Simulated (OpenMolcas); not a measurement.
# A workflow on C3H10Si (trimethylsilane), part 3 of 3

OpenMolcas 26.06. The steps go on from the part before.

**6. An energy scan at MC-PDFT[tPBE](2,2)/ANO-R1 (sfX2C, RICD fitting) (run 5)**

Contents of step5.inp:

```
>>> EXPORT MOLCAS_PRINT=2
>>> COPY $CurrDir/step2.RasOrb $Project.RasOrb
>>> ForEach K in (1, 2, 3, 4, 5, 6, 7, 8, 9)

&GATEWAY
 Coord=$CurrDir/point$K.xyz
 Basis=ANO-R1
 Group=NoSym
 RICD

&SEWARD

&RASSCF
 FileOrb=$Project.RasOrb
 Spin=1
 Nactel=2 0 0
 Inactive=20
 Ras2=2
 OrbListing=Nothing

&MCPDFT
 KSDFT=T:PBE
>>> EndDo
```

On the command line:

```bash
$ export MOLCAS_MEM=1860
$ pymolcas step5.inp > step5.log
```

Standard output:

```text
--- Start Module: gateway ---

                                              &GATEWAY

                       available to each process: 1.9 GB of memory, 1 thread

++    Symmetry information:
      ---------------------

                    Character Table for C1

                             E
                    a        1  x, y, xy, Rz, z, xz, Ry, yz, Rx, I
--

++    Basis set information:
      ----------------------

      Basis set label: C.ANO-R...3S2P1D.

      Electronic valence basis set:
      ------------------
      Associated Effective Charge   6.000000 au
      Associated Actual Charge      6.000000 au
      Nuclear Model: Finite nucleus - Gaussian distribution
        Gaussian exponent, Xi/bohr**(-2):  6.80775E+08

      Shell  nPrim  nBasis  Cartesian Spherical Contaminant
         s      12       3        X
         p       7       2        X
         d       3       1                 X

      Basis set label: SI.ANO-R...4S3P1D.

      Electronic valence basis set:
      ------------------
      Associated Effective Charge  14.000000 au
      Associated Actual Charge     14.000000 au
      Nuclear Model: Finite nucleus - Gaussian distribution
        Gaussian exponent, Xi/bohr**(-2):  4.34677E+08

      Shell  nPrim  nBasis  Cartesian Spherical Contaminant
         s      16       4        X
         p      11       3        X
         d       7       1                 X

      Basis set label: C.ANO-R...3S2P1D.

      Electronic valence basis set:
      ------------------
      Associated Effective Charge   6.000000 au
      Associated Actual Charge      6.000000 au
      Nuclear Model: Finite nucleus - Gaussian distribution
        Gaussian exponent, Xi/bohr**(-2):  6.80775E+08

      Shell  nPrim  nBasis  Cartesian Spherical Contaminant
         s      12       3        X
         p       7       2        X
         d       3       1                 X

      Basis set label: H.ANO-R...2S1P.

      Electronic valence basis set:
      ------------------
      Associated Effective Charge   1.000000 au
      Associated Actual Charge      1.000000 au
      Nuclear Model: Finite nucleus - Gaussian distribution
        Gaussian exponent, Xi/bohr**(-2):  2.12482E+09

      Shell  nPrim  nBasis  Cartesian Spherical Contaminant
         s       7       2        X
         p       4       1        X
--

++    Molecular structure info:
      -------------------------

                    ************************************************
                    **** Cartesian Coordinates / bohr, angstrom ****
                    ************************************************

     Center  Label                x              y              z                     x              y              z
        1      C1              -2.004676       2.037374      -1.759889             -1.060829       1.078132      -0.931293
        2      SI2             -0.836826      -0.036033       0.861728             -0.442829      -0.019068       0.456007
        3      C3               2.145540       1.284318       2.239150              1.135371       0.679632       1.184907
[... 10 lines of this table left out ...]
       14      H14              0.355025      -4.568541       1.196399              0.187871      -2.417568       0.633107

                    ***************************************
                    *    InterNuclear Distances / bohr    *
                    ***************************************

               1 C1            2 SI2           3 C3            4 C4            5 H5            6 H6
    1 C1       0.000000
    2 SI2      3.540589        0.000000
    3 C3       5.812375        3.540498        0.000000
    4 C4       5.812366        3.540437        5.812412        0.000000
[... 9 lines of this table left out ...]
   14 H14      7.612223        4.698525        6.208804        2.065273        8.100323        9.235626

               7 H7            8 H8            9 H9           10 H10          11 H11          12 H12
    7 H7       0.000000
    8 H8       6.687035        0.000000
    9 H9       5.956314        6.687087        0.000000
   10 H10      8.133992        5.554099        3.339391        0.000000
   11 H11      6.803503        5.554089        3.339506        3.337996        0.000000
   12 H12      6.801044        5.554569        8.133283        8.099967        9.235478        0.000000
   13 H13      5.955120        6.687054        5.954851        6.801746        8.133013        3.339478
   14 H14      8.133147        5.553966        6.802987        5.897811        8.100170        3.337933

              13 H13          14 H14
   13 H13      0.000000
   14 H14      3.339415        0.000000

                    *******************************************
                    *    InterNuclear Distances / angstrom    *
                    *******************************************

               1 C1            2 SI2           3 C3            4 C4            5 H5            6 H6
    1 C1       0.000000
    2 SI2      1.873599        0.000000
    3 C3       3.075776        1.873551        0.000000
    4 C4       3.075772        1.873518        3.075796        0.000000
[... 9 lines of this table left out ...]
   14 H14      4.028215        2.486353        3.285557        1.092895        4.286506        4.887283

[... 166 lines left out ...]
      Convergence after 12 iterations
[... 12 lines left out ...]
      conf/sym  11     Coeff  Weight
[... 14 lines left out ...]
      RASSCF energy for state  1                   -409.08503322
[... 47 lines left out ...]
      Dipole Moment (debye):
[... 116 lines left out ...]
      Wave function energy weight                0.00
[... 286 lines left out ...]
      Nuclear repulsion energy =  175.33436717
[... 89 lines left out ...]
      printout of CI-coefficients larger than  0.05 for root  1
[... 9 lines left out ...]
      *                                                    Final results                                                     *
[... 19 lines left out ...]
::    RASSCF root number  1 Total energy:   -409.09528057
[... 95 lines left out ...]
      Spin density orbitals for root   1 are written to the SPDORB.1 file
[... 117 lines left out ...]
      Total MCPDFT energy for state   1                                  -410.19771697
[... 303 lines left out ...]
      Convergence after 10 iterations
[... 12 lines left out ...]
      conf/sym  11     Coeff  Weight
[... 14 lines left out ...]
      RASSCF energy for state  1                   -409.09077587
[... 47 lines left out ...]
      Dipole Moment (debye):
[... 114 lines left out ...]
      Wave function energy weight                0.00
[... 286 lines left out ...]
      Nuclear repulsion energy =  173.89504755
[... 89 lines left out ...]
      printout of CI-coefficients larger than  0.05 for root  1
[... 9 lines left out ...]
      *                                                    Final results                                                     *
[... 19 lines left out ...]
::    RASSCF root number  1 Total energy:   -409.07159637
[... 93 lines left out ...]
      Spin density orbitals for root   1 are written to the SPDORB.1 file
[... 117 lines left out ...]
      Total MCPDFT energy for state   1                                  -410.17339028
[... 303 lines left out ...]
      Convergence after 10 iterations
[... 12 lines left out ...]
      conf/sym  11     Coeff  Weight
[... 14 lines left out ...]
      RASSCF energy for state  1                   -409.04003581
[... 47 lines left out ...]
      Dipole Moment (debye):
[... 114 lines left out ...]
      Wave function energy weight                0.00
[... 286 lines left out ...]
      Nuclear repulsion energy =  172.17682381
[... 89 lines left out ...]
      printout of CI-coefficients larger than  0.05 for root  1
[... 9 lines left out ...]
      *                                                    Final results                                                     *
[... 19 lines left out ...]
::    RASSCF root number  1 Total energy:   -409.00520243
[... 93 lines left out ...]
      Spin density orbitals for root   1 are written to the SPDORB.1 file
[... 117 lines left out ...]
      Total MCPDFT energy for state   1                                  -410.10419192
[... 303 lines left out ...]
      Convergence after  9 iterations
[... 12 lines left out ...]
      conf/sym  11     Coeff  Weight
[... 14 lines left out ...]
      RASSCF energy for state  1                   -408.97646805
[... 47 lines left out ...]
      Dipole Moment (debye):
[... 114 lines left out ...]
      Wave function energy weight                0.00
[... 286 lines left out ...]
      Nuclear repulsion energy =  170.56204412
[... 89 lines left out ...]
      printout of CI-coefficients larger than  0.05 for root  1
[... 9 lines left out ...]
      *                                                    Final results                                                     *
[... 19 lines left out ...]
::    RASSCF root number  1 Total energy:   -408.95859048
[... 93 lines left out ...]
      Spin density orbitals for root   1 are written to the SPDORB.1 file
[... 117 lines left out ...]
      Total MCPDFT energy for state   1                                  -410.04963855
[... 303 lines left out ...]
      Convergence after  9 iterations
[... 12 lines left out ...]
      conf/sym  11     Coeff  Weight
[... 14 lines left out ...]
      RASSCF energy for state  1                   -408.95229147
[... 47 lines left out ...]
      Dipole Moment (debye):
[... 26 lines left out ...]
      Total       -0.9521   0.7514  -0.9521  -0.9521   0.2379   0.2379   0.2298  -0.0117   0.2298   0.2379

                   H11      H12      H13      H14
      Nuclear      1.0000   1.0000   1.0000   1.0000
      Electronic  -0.7621  -0.7621  -0.7702  -0.7621

      Total        0.2379   0.2379   0.2298   0.2379
--

      Natural Bond Order analysis for root number:  1

++    Natural Bond Order analysis
      ---------------------------
      Based on LoProp computed density
      -------------------------------------------------------------------------------------
      Atom A       Atom B       Bond Order
      -------------------------------------------------------------------------------------
      NBO located      0.997 non-bonded electrons on atom C1
      NBO located      0.998 non-bonded electrons on atom SI2
      NBO located      1.000 non-bonded electrons on atom SI2
      NBO located      0.999 non-bonded electrons on atom SI2
      NBO located      1.000 non-bonded electrons on atom SI2
      NBO located      1.000 non-bonded electrons on atom SI2
      NBO located      0.997 non-bonded electrons on atom C3
      NBO located      0.997 non-bonded electrons on atom C4
      The remaining   17.295 electrons are to be considered as diffuse
--

--

      Average orbitals are written to the RASORB file
      Natural orbitals for root   1 are written to the RASORB.1 file
      Spin density orbitals for root   1 are written to the SPDORB.1 file

--- Stop Module: rasscf /rc=_RC_ALL_IS_WELL_ ---
--- Module rasscf spent 5 seconds ---

--- Start Module: mcpdft ---

                                              &MCPDFT

                       available to each process: 1.9 GB of memory, 1 thread

 ###############################################################################
 ###    WARNING: Deprecation warning: KSDF should be replaced                ###
 ###    with FUNC keyword                                                    ###
 ###############################################################################

++    Wave function specifications:
      -----------------------------

      Number of closed shell electrons          40
      Number of electrons in active shells       2
      Max number of holes in RAS1 space          0
      Max nr of electrons in RAS3 space          0
      Number of inactive orbitals               20
      Number of active orbitals                  2
      Number of secondary orbitals              88
      Spin quantum number                      0.0
      State symmetry                             1
      Number of CSFs                             3
      Number of RASSCF root(s) available         1
--

++    Orbital specifications:
      -----------------------

      Symmetry species                           1
                                                 a
      Frozen orbitals                            0
      Inactive orbitals                         20
      Active orbitals                            2
      RAS1 orbitals                              0
      RAS2 orbitals                              2
      RAS3 orbitals                              0
      Secondary orbitals                        88
      Deleted orbitals                           0
      Number of basis functions                110
--

++    MCPDFT specifications:
      ----------------------

      Cholesky decomposition                     On
      Type of calculation                        MC-PDFT
      On-Top Functional                          T:PBE
      Exchange scaling factor                    1.00
      Correlation scaling factor                 1.00
      Wave function energy weight                0.00
--

      Numerical integration parameters
      --------------------------------
      Radial quadrature type:                         MHL
      Size of radial grid:                            75
      Lebedev angular grid:                           29
      Angular grid pruned with the crowding factor:  3.00E+00
                                 and fading factor:  6.00E+00
      Screening threshold for integral computation:   1.00E-11
      Radial quadrature accuracy:                     1.00E-25
      Maximum batch size:                             128
      AO values are stored on disk

++    DFT functional specifications:
      ------------------------------
      Using Libxc version: 6.2.2
      Please cite the following reference:
      S. Lehtola, C. Steigemann, M. J.T. Oliveira, and M. A.L. Marques.,  SoftwareX 7, 1–5 (2018) doi:10.1016/j.softx.2017.11.002

      * Perdew, Burke & Ernzerhof
        - J. P. Perdew, K. Burke, and M. Ernzerhof.,  Phys. Rev. Lett. 77, 3865 (1996) doi:10.1103/PhysRevLett.77.3865
        - J. P. Perdew, K. Burke, and M. Ernzerhof.,  Phys. Rev. Lett. 78, 1396 (1997) doi:10.1103/PhysRevLett.78.1396
      * Perdew, Burke & Ernzerhof
        - J. P. Perdew, K. Burke, and M. Ernzerhof.,  Phys. Rev. Lett. 77, 3865 (1996) doi:10.1103/PhysRevLett.77.3865
        - J. P. Perdew, K. Burke, and M. Ernzerhof.,  Phys. Rev. Lett. 78, 1396 (1997) doi:10.1103/PhysRevLett.78.1396
--
   File JOBOLD not found -- use JOBIPH.
      The MO-coefficients are taken from the file:
      JOBIPH
 Reference MC-SCF energies taken from JOBIPH

++    MC-PDFT RESULTS, STATE 0001
      ---------------------------

      MCSCF reference energy                                             -408.95229147

      Integrated total density:                                                 42.000
      Integrated alpha density before functional transformation:                21.000
      Integrated  beta density before functional transformation:                21.000
      Integrated alpha density  after functional transformation:                21.973
      Integrated  beta density  after functional transformation:                20.027
      Integrated alpha tau     before functional transformation:                 0.000
      Integrated  beta tau     before functional transformation:                 0.000
      Integrated alpha tau      after functional transformation:                 0.000
      Integrated  beta tau      after functional transformation:                 0.000
      NOTE:
      Densities after transformation are intermediate quantities
      and should not be interpreted as real spin densities

      Exchange energy scaling factor                                          1.000000
      Correlation energy scaling factor                                       1.000000

      Integrated alpha exchange energy                                      -19.985207
      Integrated beta  exchange energy                                      -19.325912
      Integrated  correlation   energy                                       -1.376015

      Nuclear Repulsion energy                                            169.68473201
      CASSCF contribution energy                                         -369.35485382
      On-top energy                                                       -40.68713386

      Total MCPDFT energy for state   1                                  -410.04198767
--

::    MCPDFT root number  1 Total energy:   -410.04198767

--- Stop Module: mcpdft /rc=_RC_ALL_IS_WELL_ ---
--- Module mcpdft spent 3 seconds ---

>>> END FOREACH

.##################.
.# Happy landing! #.
.##################.

    Timing: Wall=153.33 User=143.08 System=7.38
```

Run time: 2.6 min. Hardware: 1 thread of Intel Xeon Platinum 8259CL at 2.50GHz (Skylake/Cascade Lake), shared host; peak memory 0.087 GiB.

The scan, from its lowest point:

| H8–Si2 (Å) | energy (kJ/mol) |
| --- | --- |
| 1.345 | 25.8 |
| 1.494 | 0.0 |
| 1.644 | 12.5 |
| 1.868 | 63.9 |
| 2.167 | 149.2 |
| 2.540 | 245.5 |
| 2.989 | 329.8 |
| 3.587 | 388.8 |
| 4.483 | 408.9 |

**7. Summary of results**

The summary covers parts 1 to 3.

```
                                                   quantity          value
                             run 1, HF/ANO-R0: total energy  -408.20743 Eh
                            run 1, HF/ANO-R0: dipole moment         0.99 D
                              run 1, HF/ANO-R0: HOMO energy      -13.10 eV
                              run 1, HF/ANO-R0: LUMO energy        4.25 eV
                            run 1, HF/ANO-R0: HOMO–LUMO gap       17.35 eV
                    run 2, CASSCF(2,2)/ANO-R1: total energy  -409.09528 Eh
  run 2, CASSCF(2,2)/ANO-R1: dipole moment (CASSCF density)         0.46 D
       run 3, CASPT2(2,2)/ANO-R1: lowest energy of the scan  -409.64139 Eh
    run 4, SC-NEVPT2(2,2)/ANO-R1: lowest energy of the scan  -409.63610 Eh
run 5, MC-PDFT[tPBE](2,2)/ANO-R1: lowest energy of the scan  -410.19772 Eh
```

In words: Mulliken charges (run 2, CASSCF(2,2)/ANO-R1) run from -0.23 on C1 to +0.19 on Si2; they depend strongly on the basis.
